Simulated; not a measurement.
**Ge₂H₃ (doublet): one geometry, many settings at distance Ge1–H3 = 3.339 Å**

What do other methods and options give for Ge₂H₃ (doublet) at this geometry, and how long do they take?

Computed with an electronic-structure code, Gaussian basis. Level: the settings change from run to run.

25 further runs of the same task are left out: 1 for a known fault of the program, 1 for a mislabelled method, 15 that didn't finish, 8 set aside as unsound or not needed.

**1. What is computed**

The geometry derives from a PBE0/def2-TZVP stationary point (not a proven minimum). One bond is set to the value named and the two fragments are kept rigid. No spin-orbit coupling is included. The filled d shell of Ge may be among the frozen orbitals whatever the setting's name suggests; the logs give the count.

5 atoms, charge 0, spin multiplicity 2.

Atoms are counted from 1 here; the program's logs count them from 0.

Bond lengths: Ge1–Ge2 2.405 Å, Ge1–H4 1.548 Å, Ge2–H5 1.595 Å. Angles: Ge2–Ge1–H4 123.8°, Ge1–Ge2–H5 87.5°.

Geometry (Å):

| atom | x (Å) | y (Å) | z (Å) |
| --- | --- | --- | --- |
| Ge1 | 0.00000 | 0.00370 | 1.17361 |
| Ge2 | 0.00000 | -0.04382 | -1.23099 |
| H3 | 0.00000 | 2.60504 | 3.26692 |
| H4 | 0.00000 | -1.26472 | 2.06098 |
| H5 | 0.00000 | 1.55104 | -1.19209 |

**2. CASSCF(3,7)/6-31G**

Input file in.yaml:

```yaml
crystal:
  periodic: [false, false, false]
  atoms:
    - {symbol: Ge, position_ang: [0.000000, 0.003702, 1.173607]}
    - {symbol: Ge, position_ang: [0.000000, -0.043821, -1.230994]}
    - {symbol: H, position_ang: [0.000000, 2.605041, 3.266918]}
    - {symbol: H, position_ang: [0.000000, -1.264724, 2.060983]}
    - {symbol: H, position_ang: [0.000000, 1.551041, -1.192093]}
basis:
  gaussian: {orbitals: 6-31G}
magnetization: {spin_polarized: false, initial_magnetization: 1}
correlation: {active_space: {window: {electrons: 3, orbitals: 7}}}
output: {forces: true}
```

Run with:

```console
> dft run in.yaml --threads 1 --pin off --events-out ev --progress --plain --max-ram 2393MiB
```

Standard output:

```text
Functional definition: HF
  name "HF"
  cite "Fock, Z. Phys. 61, 126 (1930) doi:10.1007/BF01340294"
  parent pbe
  exchange = exact_x
  correlation = 0
599 factors; integrals over basis functions are off by at most 5.0e-4 eV
mean field evaluation 1: about -112967.7005 eV, gradient 1.4e1 eV
mean field evaluation 2: about -112967.7372 eV, gradient 1.4e1 eV
mean field evaluation 4: about -112968.5489 eV, gradient 9.1e0 eV
mean field evaluation 8: about -112969.4796 eV, gradient 3.5e-1 eV
mean field evaluation 16: about -112969.4863 eV, gradient 5.1e-5 eV
mean field evaluation 32: about -112970.7406 eV, gradient 1.9e-4 eV
mean field evaluation 64: about -112970.4050 eV, gradient 2.9e-6 eV
mean field evaluation 96: about -112970.4619 eV, gradient 7.3e-1 eV
mean field evaluation 128: about -112970.7153 eV, gradient 6.9e-1 eV
mean field evaluation 160: about -112967.7001 eV, gradient 1.4e1 eV
mean field -112970.74130606 eV, -4151.5981686790 hartree, gradient 7.7e-8 eV, S^2 0.750000; 9 other end points of the search recorded, 0 dependent functions left out
reference -112970.74130606 eV, -4151.5981686790 hartree; 34, 33 occupied and 30, 31 virtual orbitals, 599 factors
state -112972.08923311 eV, -4151.6477040845 hartree
the calculation of the forces begins
Total energy: -112972.08923311 eV, -4151.6477040845 hartree
Atom 0 at     0.000000     0.003702     1.173607 Å, force    -0.000000     0.254345     0.908377 eV/Å
Atom 1 at     0.000000    -0.043821    -1.230994 Å, force     0.000000     0.210277    -0.507571 eV/Å
Atom 2 at     0.000000     2.605041     3.266918 Å, force     0.000000    -0.254143    -0.199746 eV/Å
Atom 3 at     0.000000    -1.264724     2.060983 Å, force     0.000000    -0.159658     0.089664 eV/Å
Atom 4 at     0.000000     1.551041    -1.192093 Å, force    -0.000000    -0.050821    -0.290725 eV/Å
Dipole moment:     0.000000    -0.009000    -0.006826 e Å
```

Run time: 32 s. Hardware: 1 thread of AMD EPYC 9R14, shared host.

From the report: 147 determinants; active occupations 1.33, 0.99, 0.66, 0.01, 0.01, 0.00, 0.00.

**3. BCCD(T) on ROHF/cc-pVDZ**

in.yaml: that of step 2 with these lines changed.

```diff
@@ -9,5 +9,5 @@
 basis:
-  gaussian: {orbitals: 6-31G}
+  gaussian: {orbitals: cc-pVDZ}
 magnetization: {spin_polarized: false, initial_magnetization: 1}
-correlation: {active_space: {window: {electrons: 3, orbitals: 7}}}
-output: {forces: true}
+correlation: {method: bccd_t, electrons: outside_noble_gas}
+scf: {lower_state_search: full}
```

Same command.

Standard output, cut to the lines that bear on the results:

```text
Functional definition: HF
  name "HF"
  cite "Fock, Z. Phys. 61, 126 (1930) doi:10.1007/BF01340294"
  parent pbe
[...]
786 factors; integrals over basis functions are off by at most 1.2e-3 eV
[...]
mean field -112987.76027054 eV, -4152.2236040878 hartree, gradient 2.5e-6 eV, S^2 0.750000; 16 other end points of the search recorded, 0 dependent functions left out
[...]
determinant -112987.76027054 eV, -4152.2236040878 hartree, with singles and doubles -112993.39049320 eV, -4152.4305109543 hartree
determinant -112987.69279237 eV, -4152.2211243109 hartree, with singles and doubles -112993.58600539 eV, -4152.4376958945 hartree
determinant -112987.56121519 eV, -4152.2162889385 hartree, with singles and doubles -112992.73986450 eV, -4152.4066007905 hartree
determinant -112986.61219724 eV, -4152.1814131721 hartree, with singles and doubles -112993.67988437 eV, -4152.4411458836 hartree
[...]
determinant -112986.61219724 eV, -4152.1814131721 hartree, with singles and doubles -112993.87799563 eV, -4152.4484263380 hartree
determinant -112986.31007498 eV, -4152.1703103841 hartree, with singles and doubles -112993.83164589 eV, -4152.4467230167 hartree
unrestricted determinant -112989.06278111 eV, -4152.2714704682 hartree, S^2 1.7336
28 core orbitals not correlated: weight in the atoms' cores, before any rotation towards them, 1.000 or more for the frozen orbitals, at most 0.000 for the correlated occupied ones
reference -112986.61219724 eV, -4152.1814131722 hartree; 6, 5 occupied and 35, 36 virtual orbitals, 786 factors
second order -5.22685341 eV of doubles, -0.03600290 eV of singles
cycle   1  -7.43475274 eV  change   -1.7e-1 eV  update   1.1e-1
[...]
cycle  21  -7.36881034 eV  change   -3.2e-6 eV  update   7.1e-6
perturbative correction -0.20233528 eV, -0.0074356845 hartree
WARN: these amplitudes may be one of several solutions (largest doubles amplitude 0.11, level shift 2.49 eV)
Total energy: -112994.18334286 eV, -4152.4596476418 hartree
```

Wall time 58 s (1 thread of AMD EPYC 9R14, shared host).

From the report: correlation -7.5711 eV; largest double amplitude 0.11. The report flags that the cluster equations may have other roots.

**4. BCCD on ROHF/6-31G***

in.yaml: that of step 3 with these lines changed.

```diff
@@ -9,5 +9,5 @@
 basis:
-  gaussian: {orbitals: cc-pVDZ}
+  gaussian: {orbitals: "6-31G*"}
 magnetization: {spin_polarized: false, initial_magnetization: 1}
-correlation: {method: bccd_t, electrons: outside_noble_gas}
-scf: {lower_state_search: full}
+correlation: {method: bccd, electrons: outside_noble_gas}
+output: {forces: true}
```

Launched as before.

Standard output, cut to the lines that bear on the results:

```text
Functional definition: HF
  name "HF"
  cite "Fock, Z. Phys. 61, 126 (1930) doi:10.1007/BF01340294"
  parent pbe
[...]
717 factors; integrals over basis functions are off by at most 8.9e-4 eV
[...]
mean field -112973.76101854 eV, -4151.7091410658 hartree, gradient 2.0e-6 eV, S^2 0.750000; 12 other end points of the search recorded, 0 dependent functions left out
[...]
determinant -112973.76101854 eV, -4151.7091410658 hartree, with singles and doubles -112978.94039812 eV, -4151.8994797546 hartree
determinant -112973.69561828 eV, -4151.7067376505 hartree, with singles and doubles -112979.16866010 eV, -4151.9078682275 hartree
determinant -112973.59076788 eV, -4151.7028844696 hartree, with singles and doubles -112978.28583844 eV, -4151.8754251299 hartree
determinant -112972.56497971 eV, -4151.6651874496 hartree, with singles and doubles -112979.22555437 eV, -4151.9099590535 hartree
[...]
reference -112972.56497971 eV, -4151.6651874496 hartree; 6, 5 occupied and 42, 43 virtual orbitals, 717 factors
second order -4.76807440 eV of doubles, -0.03563658 eV of singles
cycle   1  -7.05729928 eV  change   -1.9e-1 eV  update   1.0e-1
[...]
cycle  28  -6.96138479 eV  change    2.3e-7 eV  update   2.7e-7
WARN: these amplitudes may be one of several solutions (largest doubles amplitude 0.11, level shift 2.78 eV)
[...]
Total energy: -112979.52636450 eV, -4151.9210136220 hartree
Atom 0 at     0.000000     0.003702     1.173607 Å, force    -0.000000     0.702162     0.333540 eV/Å
Atom 1 at     0.000000    -0.043821    -1.230994 Å, force    -0.000000    -0.145808    -0.286592 eV/Å
Atom 2 at     0.000000     2.605041     3.266918 Å, force     0.000000    -0.129851    -0.096715 eV/Å
Atom 3 at     0.000000    -1.264724     2.060983 Å, force     0.000000    -0.612383     0.264011 eV/Å
Atom 4 at     0.000000     1.551041    -1.192093 Å, force     0.000000     0.185880    -0.214244 eV/Å
Dipole moment:    -0.000000    -0.039777     0.023494 e Å
```

Run time: 64 s. Hardware: 1 thread of AMD EPYC 9R14, shared host; peak memory 0.36 GiB.

From the report: correlation -6.9614 eV; largest double amplitude 0.11. The report flags that the cluster equations may have other roots.

**5. All runs side by side**

 † marks a result that the program doubts.

| level | correlated | functions | energy (eV) | time |
| --- | --- | --- | --- | --- |
| CASSCF(3,7)/6-31G |  | 64 | -112972.0892 | 32 s |
| BCCD(T) on ROHF/cc-pVDZ † | outside noble gas | 69 | -112994.1833 | 58 s |
| BCCD on ROHF/6-31G* † | outside noble gas | 76 | -112979.5264 | 64 s |

**6. Results**

```
quantity                        value
    runs                            3
quickest      CASSCF(3,7)/6-31G, 32 s
 slowest  BCCD on ROHF/6-31G* †, 64 s
```

In words: Total energies in different bases, with other cores or another treatment of relativity can't be set against each other. BCCD on ROHF/6-31G* † took 2 times as long as CASSCF(3,7)/6-31G; the jobs differ in more than the method.
